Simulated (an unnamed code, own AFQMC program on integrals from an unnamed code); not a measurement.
# The tantalum atom (quartet): AFQMC on the coupled-cluster ladder, def2-TZVP

Aim: compute the tantalum atom (quartet) with auxiliary-field quantum Monte Carlo on the same integrals as coupled cluster, and set the energies side by side.

The runs use the unnamed code, Gaussian basis, and an in-house AFQMC program on its integrals; all values are calculated; def2-TZVP, frozen cores.

The runs, in order: Full CI; CCSD(T) on UHF; PBE (unrestricted); Full CI; Full CI (sextet); r2SCAN (unrestricted); PBE0 (unrestricted); B3LYP (unrestricted); CCSDT(Q) on UHF; wB97M-V (unrestricted); CCSDTQ on UHF; B2PLYP (unrestricted); Phaseless AFQMC, CISD trial on UHF; Phaseless AFQMC, single-determinant trial on UHF; Free-projection AFQMC, CISD trial on UHF.

## (1) The atom

A free atom, in its lowest state of this spin that the program finds. No spin-orbit coupling is included. Elements past krypton take def2 core potentials.

1 atom, charge 0, spin multiplicity 4.

## (2) Full CI

in.yaml reads:

```yaml
crystal:
  periodic: [false, false, false]
  atoms:
    - {symbol: Ta, position_ang: [0.000000, 0.000000, 0.000000]}
basis:
  gaussian: {orbitals: def2-TZVP}
magnetization: {spin_polarized: false, initial_magnetization: 3}
correlation: {method: fci, electrons: outside_noble_gas}
```

On the command line:

```bash
> dft run in.yaml --threads 1 --pin off --events-out ev --progress --plain --max-ram 24576MiB --backend cuda --devices 0, --max-vram 18GiB
```

The log of the run, shortened:

```text
Functional definition: HF
  name "HF"
  cite "Fock, Z. Phys. 61, 126 (1930) doi:10.1007/BF01340294"
  parent pbe
[...]
369 factors; integrals over basis functions are off by at most 1.5e-5 eV
[...]
mean field -1531.58284266 eV, -56.2846313237 hartree, gradient 1.2e-6 eV, S^2 3.750000; 16 other end points of the search recorded, 0 dependent functions left out
[...]
determinant -1531.58284266 eV, -56.2846313237 hartree, with singles and doubles -1533.66251714 eV, -56.3610579510 hartree
determinant -1531.40470907 eV, -56.2780850348 hartree, with singles and doubles -1533.54295454 eV, -56.3566641067 hartree
determinant -1530.81787809 eV, -56.2565193943 hartree, with singles and doubles -1533.09399569 eV, -56.3401651732 hartree
determinant -1531.58284266 eV, -56.2846313237 hartree, with singles and doubles -1533.63436726 eV, -56.3600234621 hartree
determinant -1531.40470907 eV, -56.2780850348 hartree, with singles and doubles -1533.53039424 eV, -56.3562025240 hartree
4 core orbitals not correlated: weight in the atoms' cores, before any rotation towards them, 1.000 or more for the frozen orbitals, at most 0.000 for the correlated occupied ones
reference -1531.58284266 eV, -56.2846313237 hartree; 4, 1 occupied and 32, 35 virtual orbitals, 369 factors
state -1533.77967271 eV, -56.3653633389 hartree
Total energy: -1533.77967271 eV, -56.3653633389 hartree
```

Wall time 6 s (1 × NVIDIA H100 80GB HBM3 with 1 thread of AMD EPYC 7R13 (Zen 3), shared host); peak host memory 0.86 GiB.

From the report: 264,083 determinants, symmetry Ag.

## (3) CCSD(T) on UHF

in.yaml reads:

```yaml
crystal:
  periodic: [false, false, false]
  atoms:
    - {symbol: Ta, position_ang: [0.000000, 0.000000, 0.000000]}
basis:
  gaussian: {orbitals: def2-TZVP}
magnetization: {spin_polarized: true, initial_magnetization: 3}
correlation: {method: ccsd_t, electrons: outside_noble_gas, hamiltonian_folder: ham}
```

Same command.

The log of the run, shortened:

```text
Functional definition: HF
  name "HF"
  cite "Fock, Z. Phys. 61, 126 (1930) doi:10.1007/BF01340294"
  parent pbe
[...]
236 factors; integrals over basis functions are off by at most 2.5e-4 eV
[...]
mean field -1531.75152322 eV, -56.2908302200 hartree, gradient 9.2e-6 eV, S^2 3.775662; 29 other end points of the search recorded, 0 dependent functions left out
determinant -1531.75152322 eV, -56.2908302200 hartree, with singles and doubles -1533.75110756 eV, -56.3643135891 hartree
determinant -1531.56276427 eV, -56.2838934564 hartree, with singles and doubles -1533.63821604 eV, -56.3601649022 hartree
determinant -1530.94093858 eV, -56.2610417839 hartree, with singles and doubles -1533.17534152 eV, -56.3431545772 hartree
determinant -1529.82499452 eV, -56.2200315961 hartree, with singles and doubles -1532.00698147 eV, -56.3002181374 hartree
[...]
determinant -1529.34355569 eV, -56.2023390453 hartree, with singles and doubles -1531.07233387 eV, -56.2658704716 hartree
determinant -1529.11829716 eV, -56.1940609469 hartree, with singles and doubles -1531.08277609 eV, -56.2662542160 hartree
determinant -1531.75152322 eV, -56.2908302200 hartree, with singles and doubles -1533.73217683 eV, -56.3636178976 hartree
determinant -1531.56276427 eV, -56.2838934564 hartree, with singles and doubles -1533.62126969 eV, -56.3595421352 hartree
4 core orbitals not correlated: weight in the atoms' cores, before any rotation towards them, 0.999 or more for the frozen orbitals, at most 0.000 for the correlated occupied ones
reference -1531.75152322 eV, -56.2908302200 hartree; 4, 1 occupied and 32, 35 virtual orbitals, 236 factors
second order -1.56664114 eV of doubles, -0.00000000 eV of singles
cycle   1  -1.98065407 eV  change   -4.6e-7 eV  update   8.0e-6
[...]
cycle   5  -1.98065433 eV  change   -1.4e-7 eV  update   5.6e-6
perturbative correction -0.08973612 eV, -0.0032977417 hartree
Total energy: -1533.82191368 eV, -56.3669156657 hartree
```

It took 5.5 s on 1 × NVIDIA H100 80GB HBM3 with 1 thread of AMD EPYC 7R13 (Zen 3), shared host; peak host memory 0.83 GiB.

From the report: ⟨S²⟩ of the determinant 3.776 (pure quartet: 3.75); correlation -2.0704 eV; T1 0.022; largest double amplitude 0.10.

This run also writes the integrals to the folder ham.

## (4) PBE (unrestricted)

in.yaml reads:

```yaml
crystal:
  periodic: [false, false, false]
  atoms:
    - {symbol: Ta, position_ang: [0.000000, 0.000000, 0.000000]}
basis:
  gaussian: {orbitals: def2-TZVP}
magnetization: {spin_polarized: true, initial_magnetization: 3}
hamiltonian: {xc: {name: PBE}}
output: {orbitals: {seedname: orbitals}}
```

On the command line:

```bash
> dft run in.yaml --threads 1 --pin off --events-out ev --progress --plain --max-ram 8192MiB --backend cpu
```

The log of the run, shortened:

```text
Functional definition: PBE
  name "PBE"
  cite "Perdew, Burke & Ernzerhof, Phys. Rev. Lett. 77, 3865 (1996) doi:10.1103/PhysRevLett.77.3865"
  parent pbe
[...]
337 factors; their error is unknown
[...]
mean field -1547.16454307 eV, -56.8572482519 hartree, gradient 7.0e-6 eV, S^2 3.755751; 13 other end points of the search recorded, 0 dependent functions left out
reference -1547.16456755 eV, -56.8572491518 hartree; 8, 5 occupied and 32, 35 virtual orbitals, 337 factors
Total energy: -1547.16456755 eV, -56.8572491518 hartree
```

Run time: 6.5 s. Hardware: 1 thread of AMD EPYC 7R13 (Zen 3), shared host; peak memory 0.74 GiB.

From the report: ⟨S²⟩ of the determinant 3.756 (pure quartet: 3.75).

## (5) Full CI

in.yaml reads:

```yaml
hamiltonian:
  integrals:
    folder: ../ham
correlation: {method: fci}
```

On the command line:

```bash
> dft run in.yaml --threads 1 --pin off --events-out ev --progress --plain --max-ram 24576MiB --backend cuda --devices 0, --max-vram 18GiB
```

The log of the run:

```text
Functional definition: HF
  name "HF"
  cite "Fock, Z. Phys. 61, 126 (1930) doi:10.1007/BF01340294"
  parent pbe
  exchange = exact_x
  correlation = 0
reference -1531.75152322 eV, -56.2908302200 hartree; 4, 1 occupied and 32, 35 virtual orbitals, 236 factors
state -1533.86951655 eV, -56.3686650391 hartree
Total energy: -1533.86951655 eV, -56.3686650391 hartree
```

Run time: 15 s. Hardware: 1 × NVIDIA H100 80GB HBM3 with 1 thread of AMD EPYC 7R13 (Zen 3), shared host; peak host memory 0.89 GiB.

From the report: 2,120,580 determinants.

## (6) Full CI (sextet)

in.yaml reads:

```yaml
crystal:
  periodic: [false, false, false]
  atoms:
    - {symbol: Ta, position_ang: [0.000000, 0.000000, 0.000000]}
basis:
  gaussian: {orbitals: def2-TZVP}
magnetization: {spin_polarized: false, initial_magnetization: 5}
correlation: {method: fci, electrons: outside_noble_gas}
```

Same command.

The log of the run, shortened:

```text
Functional definition: HF
  name "HF"
  cite "Fock, Z. Phys. 61, 126 (1930) doi:10.1007/BF01340294"
  parent pbe
[...]
369 factors; integrals over basis functions are off by at most 1.5e-5 eV
[...]
mean field -1531.35813125 eV, -56.2763733316 hartree, gradient 2.2e-6 eV, S^2 8.750000; 18 other end points of the search recorded, 0 dependent functions left out
[...]
determinant -1531.35813125 eV, -56.2763733316 hartree, with singles and doubles -1532.70752535 eV, -56.3259626502 hartree
determinant -1530.34911706 eV, -56.2392927441 hartree, with singles and doubles -1531.25595202 eV, -56.2726183140 hartree
determinant -1530.33508822 eV, -56.2387771938 hartree, with singles and doubles -1531.25457154 eV, -56.2725675824 hartree
4 core orbitals not correlated: weight in the atoms' cores, before any rotation towards them, 1.000 or more for the frozen orbitals, at most 0.000 for the correlated occupied ones
reference -1531.35813125 eV, -56.2763733316 hartree; 5, 0 occupied and 31, 36 virtual orbitals, 369 factors
state -1532.74100409 eV, -56.3271929713 hartree
Total energy: -1532.74100409 eV, -56.3271929713 hartree
```

Wall time 6 s (1 × NVIDIA H100 80GB HBM3 with 1 thread of AMD EPYC 7R13 (Zen 3), shared host); peak host memory 0.83 GiB.

From the report: 47,256 determinants, symmetry B1g.

## (7) r2SCAN (unrestricted)

in.yaml reads:

```yaml
crystal:
  periodic: [false, false, false]
  atoms:
    - {symbol: Ta, position_ang: [0.000000, 0.000000, 0.000000]}
basis:
  gaussian: {orbitals: def2-TZVP}
magnetization: {spin_polarized: true, initial_magnetization: 3}
hamiltonian: {xc: {name: r2SCAN}}
```

On the command line:

```bash
> dft run in.yaml --threads 1 --pin off --events-out ev --progress --plain --max-ram 8192MiB --backend cpu
```

The log of the run, shortened:

```text
Functional definition: r2SCAN
  name "r2SCAN"
  cite "Furness, Kaplan, Ning, Perdew & Sun, J. Phys. Chem. Lett. 11, 8208 (2020) doi:10.1021/acs.jpclett.0c02405"
  cite "Furness, Kaplan, Ning, Perdew & Sun, J. Phys. Chem. Lett. 11, 9248 (2020) doi:10.1021/acs.jpclett.0c03077"
  parent r2scan
[...]
337 factors; their error is unknown
[...]
mean field -1547.20448044 eV, -56.8587159232 hartree, gradient 1.5e-5 eV, S^2 3.773966; 6 other end points of the search recorded, 0 dependent functions left out
reference -1547.20449925 eV, -56.8587166147 hartree; 8, 5 occupied and 32, 35 virtual orbitals, 337 factors
Total energy: -1547.20449925 eV, -56.8587166147 hartree
```

Run time: 20 s. Hardware: 1 thread of AMD EPYC 7R13 (Zen 3), shared host; peak memory 0.74 GiB.

From the report: ⟨S²⟩ of the determinant 3.774 (pure quartet: 3.75).

## (8) PBE0 (unrestricted)

in.yaml: that of step 7 with these lines changed.

```diff
@@ -7,2 +7,3 @@
 magnetization: {spin_polarized: true, initial_magnetization: 3}
-hamiltonian: {xc: {name: r2SCAN}}
+hamiltonian: {xc: {name: PBE0}}
+output: {orbitals: {seedname: orbitals}}
```

Launched as before.

The log of the run:

```text
Functional definition: PBE0
  name "PBE0"
  cite "Adamo & Barone, J. Chem. Phys. 110, 6158 (1999) doi:10.1063/1.478522"
  cite "Perdew, Burke & Ernzerhof, Phys. Rev. Lett. 77, 3865 (1996) doi:10.1103/PhysRevLett.77.3865"
  parent pbe
  parameter a = 0.25
  parameter kappa = 0.804
  parameter beta = 0.06672455060314922
  exchange = (1 - a)*pbe_x(kappa = kappa, mu = beta*pi^2/3) + a*exact_x
  correlation = pbe_c(beta = beta)
408 factors; their error is unknown
mean field evaluation 1: about -1545.9420 eV, gradient 5.2e0 eV
mean field evaluation 2: about -1546.1151 eV, gradient 2.6e0 eV
mean field evaluation 4: about -1546.1813 eV, gradient 3.6e-1 eV
mean field evaluation 8: about -1546.2223 eV, gradient 6.7e-2 eV
mean field evaluation 16: about -1546.2208 eV, gradient 7.7e-4 eV
mean field evaluation 32: about -1546.0729 eV, gradient 1.2e0 eV
mean field -1546.22076849 eV, -56.8225651758 hartree, gradient 5.7e-6 eV, S^2 3.757352; 5 other end points of the search recorded, 0 dependent functions left out
reference -1546.22078657 eV, -56.8225658404 hartree; 8, 5 occupied and 32, 35 virtual orbitals, 408 factors
Total energy: -1546.22078657 eV, -56.8225658404 hartree
```

Wall time 1.5 s (1 thread of AMD EPYC 7R13 (Zen 3), shared host); peak memory 0.74 GiB.

From the report: ⟨S²⟩ of the determinant 3.757 (pure quartet: 3.75).

## (9) B3LYP (unrestricted)

in.yaml: that of step 8 with these lines changed.

```diff
@@ -7,3 +7,2 @@
 magnetization: {spin_polarized: true, initial_magnetization: 3}
-hamiltonian: {xc: {name: PBE0}}
-output: {orbitals: {seedname: orbitals}}
+hamiltonian: {xc: {name: B3LYP}}
```

Same command.

The log of the run, shortened:

```text
Functional definition: B3LYP
  name "B3LYP"
  cite "Stephens, Devlin, Chabalowski & Frisch, J. Phys. Chem. 98, 11623 (1994) doi:10.1021/j100096a001"
  cite "Becke, Phys. Rev. A 38, 3098 (1988) doi:10.1103/PhysRevA.38.3098"
  cite "Lee, Yang & Parr, Phys. Rev. B 37, 785 (1988) doi:10.1103/PhysRevB.37.785"
  cite "Vosko, Wilk & Nusair, Can. J. Phys. 58, 1200 (1980) doi:10.1139/p80-159"
[...]
374 factors; their error is unknown
[...]
mean field -1547.30513581 eV, -56.8624149398 hartree, gradient 2.5e-5 eV, S^2 3.755407; 6 other end points of the search recorded, 0 dependent functions left out
reference -1547.30527576 eV, -56.8624200830 hartree; 8, 5 occupied and 32, 35 virtual orbitals, 374 factors
Total energy: -1547.30527576 eV, -56.8624200830 hartree
```

Wall time 1.4 s (1 thread of AMD EPYC 7R13 (Zen 3), shared host); peak memory 0.74 GiB.

From the report: ⟨S²⟩ of the determinant 3.755 (pure quartet: 3.75).

## (10) CCSDT(Q) on UHF

in.yaml: that of step 9 with these lines changed.

```diff
@@ -7,2 +7,2 @@
 magnetization: {spin_polarized: true, initial_magnetization: 3}
-hamiltonian: {xc: {name: B3LYP}}
+correlation: {method: ccsdt_q, electrons: outside_noble_gas}
```

On the command line:

```bash
> dft run in.yaml --threads 1 --pin off --events-out ev --progress --plain --max-ram 24576MiB --backend cuda --devices 0, --max-vram 18GiB
```

The log of the run, shortened:

```text
Functional definition: HF
  name "HF"
  cite "Fock, Z. Phys. 61, 126 (1930) doi:10.1007/BF01340294"
  parent pbe
[...]
369 factors; integrals over basis functions are off by at most 1.5e-5 eV
[...]
mean field -1531.75151822 eV, -56.2908300361 hartree, gradient 3.7e-6 eV, S^2 3.775666; 23 other end points of the search recorded, 0 dependent functions left out
determinant -1531.75151822 eV, -56.2908300361 hartree, with singles and doubles -1533.75022937 eV, -56.3642813163 hartree
determinant -1531.56276006 eV, -56.2838933016 hartree, with singles and doubles -1533.63867952 eV, -56.3601819348 hartree
determinant -1529.82499352 eV, -56.2200315594 hartree, with singles and doubles -1532.01449835 eV, -56.3004943778 hartree
determinant -1529.80487532 eV, -56.2192922291 hartree, with singles and doubles -1531.55608564 eV, -56.2836480212 hartree
[...]
determinant -1529.34356837 eV, -56.2023395112 hartree, with singles and doubles -1531.06655168 eV, -56.2656579800 hartree
determinant -1529.16562297 eV, -56.1958001383 hartree, with singles and doubles -1531.06038881 eV, -56.2654314989 hartree
determinant -1531.75151822 eV, -56.2908300361 hartree, with singles and doubles -1533.73218206 eV, -56.3636180898 hartree
determinant -1531.56276006 eV, -56.2838933016 hartree, with singles and doubles -1533.62127404 eV, -56.3595422952 hartree
4 core orbitals not correlated: weight in the atoms' cores, before any rotation towards them, 0.999 or more for the frozen orbitals, at most 0.000 for the correlated occupied ones
reference -1531.75151822 eV, -56.2908300361 hartree; 4, 1 occupied and 32, 35 virtual orbitals, 369 factors
second order -1.56666414 eV of doubles, -0.00000000 eV of singles
cycle   1  -1.82382452 eV  change   -2.6e-1 eV  update   7.1e-2
[...]
cycle  19  -2.11099140 eV  change   -2.6e-7 eV  update   3.3e-7
perturbative correction -0.00521199 eV, -0.0001915371 hartree
Total energy: -1533.86772161 eV, -56.3685990764 hartree
```

It took 9 s on 1 × NVIDIA H100 80GB HBM3 with 1 thread of AMD EPYC 7R13 (Zen 3), shared host; peak host memory 0.85 GiB.

From the report: ⟨S²⟩ of the determinant 3.776 (pure quartet: 3.75); correlation -2.1162 eV; T1 0.023; largest double amplitude 0.11.

## (11) wB97M-V (unrestricted)

in.yaml: that of step 10 with these lines changed.

```diff
@@ -7,2 +7,3 @@
 magnetization: {spin_polarized: true, initial_magnetization: 3}
-correlation: {method: ccsdt_q, electrons: outside_noble_gas}
+hamiltonian: {xc: {name: wB97M-V}}
+output: {orbitals: {seedname: orbitals}}
```

On the command line:

```bash
> dft run in.yaml --threads 1 --pin off --events-out ev --progress --plain --max-ram 8192MiB --backend cpu
```

The log of the run, shortened:

```text
Functional definition: wB97M-V
  name "wB97M-V"
  cite "Mardirossian & Head-Gordon, J. Chem. Phys. 144, 214110 (2016) doi:10.1063/1.4952647"
  cite "Becke, J. Chem. Phys. 107, 8554 (1997) doi:10.1063/1.475007"
  cite "Vydrov & Van Voorhis, J. Chem. Phys. 133, 244103 (2010) doi:10.1063/1.3521275"
  # Of w^i u^j: cxij and so on, Table III.
[...]
  gx(w, u) = 1 - cx + cx01*u + cx10*w
  gss(w, u) = css00 + css04*u^4 + css10*w + css20*w^2 + css43*w^4*u^3
  gos(w, u) = cos00 + cos10*w + (cos20 + cos21*u)*w^2 + (cos60 + cos61*u)*w^6
[...]
      + integral(e_c_pw_mod_opposite_spin*gos(b97_w_opposite, b97_u_opposite)) + vv10(b, c)
359 factors; their error is unknown
69 factors; integrals over basis functions are off by at most 7.2e-5 eV
[...]
mean field -1544.40913589 eV, -56.7559889060 hartree, gradient 1.1e-5 eV, S^2 3.756201; 8 other end points of the search recorded, 0 dependent functions left out
reference -1544.40916411 eV, -56.7559899428 hartree; 8, 5 occupied and 32, 35 virtual orbitals, 359 factors
Total energy: -1544.40916411 eV, -56.7559899428 hartree
```

It took 13 s on 1 thread of AMD EPYC 7R13 (Zen 3), shared host; peak memory 0.74 GiB.

From the report: ⟨S²⟩ of the determinant 3.756 (pure quartet: 3.75).

## (12) CCSDTQ on UHF

in.yaml: that of step 11 with these lines changed.

```diff
@@ -7,3 +7,2 @@
 magnetization: {spin_polarized: true, initial_magnetization: 3}
-hamiltonian: {xc: {name: wB97M-V}}
-output: {orbitals: {seedname: orbitals}}
+correlation: {method: ccsdtq, electrons: outside_noble_gas}
```

On the command line:

```bash
> dft run in.yaml --threads 1 --pin off --events-out ev --progress --plain --max-ram 24576MiB --backend cuda --devices 0, --max-vram 18GiB
```

The log of the run, shortened:

```text
Functional definition: HF
  name "HF"
  cite "Fock, Z. Phys. 61, 126 (1930) doi:10.1007/BF01340294"
  parent pbe
[...]
369 factors; integrals over basis functions are off by at most 1.5e-5 eV
[...]
mean field -1531.75151822 eV, -56.2908300361 hartree, gradient 3.7e-6 eV, S^2 3.775666; 23 other end points of the search recorded, 0 dependent functions left out
determinant -1531.75151822 eV, -56.2908300361 hartree, with singles and doubles -1533.75022937 eV, -56.3642813163 hartree
determinant -1531.56276006 eV, -56.2838933016 hartree, with singles and doubles -1533.63867952 eV, -56.3601819348 hartree
determinant -1529.82499352 eV, -56.2200315594 hartree, with singles and doubles -1532.01449835 eV, -56.3004943778 hartree
determinant -1529.80487532 eV, -56.2192922291 hartree, with singles and doubles -1531.55608564 eV, -56.2836480212 hartree
[...]
determinant -1529.34356837 eV, -56.2023395112 hartree, with singles and doubles -1531.06655168 eV, -56.2656579800 hartree
determinant -1529.16562297 eV, -56.1958001383 hartree, with singles and doubles -1531.06038881 eV, -56.2654314989 hartree
determinant -1531.75151822 eV, -56.2908300361 hartree, with singles and doubles -1533.73218206 eV, -56.3636180898 hartree
determinant -1531.56276006 eV, -56.2838933016 hartree, with singles and doubles -1533.62127404 eV, -56.3595422952 hartree
4 core orbitals not correlated: weight in the atoms' cores, before any rotation towards them, 0.999 or more for the frozen orbitals, at most 0.000 for the correlated occupied ones
reference -1531.75151822 eV, -56.2908300361 hartree; 4, 1 occupied and 32, 35 virtual orbitals, 369 factors
second order -1.56666414 eV of doubles, -0.00000000 eV of singles
cycle   1  -1.82382452 eV  change   -2.6e-1 eV  update   7.1e-2
[...]
cycle  21  -2.11788584 eV  change   -3.1e-8 eV  update   3.1e-7
Total energy: -1533.86940406 eV, -56.3686609053 hartree
```

Wall time 9 s (1 × NVIDIA H100 80GB HBM3 with 1 thread of AMD EPYC 7R13 (Zen 3), shared host); peak host memory 0.86 GiB.

From the report: ⟨S²⟩ of the determinant 3.776 (pure quartet: 3.75); correlation -2.1179 eV; T1 0.023; largest double amplitude 0.11.

## (13) B2PLYP (unrestricted)

in.yaml: that of step 12 with these lines changed.

```diff
@@ -7,2 +7,3 @@
 magnetization: {spin_polarized: true, initial_magnetization: 3}
-correlation: {method: ccsdtq, electrons: outside_noble_gas}
+hamiltonian: {xc: {name: B2PLYP}}
+correlation: {electrons: outside_noble_gas}
```

On the command line:

```bash
> dft run in.yaml --threads 1 --pin off --events-out ev --progress --plain --max-ram 8192MiB --backend cpu
```

The log of the run, shortened:

```text
Functional definition: B2PLYP
  name "B2PLYP"
  cite "Grimme, J. Chem. Phys. 124, 034108 (2006) doi:10.1063/1.2148954"
  cite "Becke, Phys. Rev. A 38, 3098 (1988) doi:10.1103/PhysRevA.38.3098"
  cite "Lee, Yang & Parr, Phys. Rev. B 37, 785 (1988) doi:10.1103/PhysRevB.37.785"
[...]
236 factors; integrals over basis functions are off by at most 2.5e-4 eV
[...]
mean field -1541.04826651 eV, -56.6324792341 hartree, gradient 1.3e-6 eV, S^2 3.759317; 6 other end points of the search recorded, 0 dependent functions left out
4 core orbitals not correlated: weight in the atoms' cores, before any rotation towards them, 1.000 or more for the frozen orbitals, at most 0.000 for the correlated occupied ones
reference -1541.04835452 eV, -56.6324824685 hartree; 4, 1 occupied and 32, 35 virtual orbitals, 236 factors
second order -2.05586138 eV of doubles, -0.00000000 eV of singles
Total energy: -1541.60343709 eV, -56.6528813768 hartree
```

It took 2.7 s on 1 thread of AMD EPYC 7R13 (Zen 3), shared host; peak memory 0.74 GiB.

From the report: ⟨S²⟩ of the determinant 3.759 (pure quartet: 3.75).

(Part 1 of 2 ends here.)
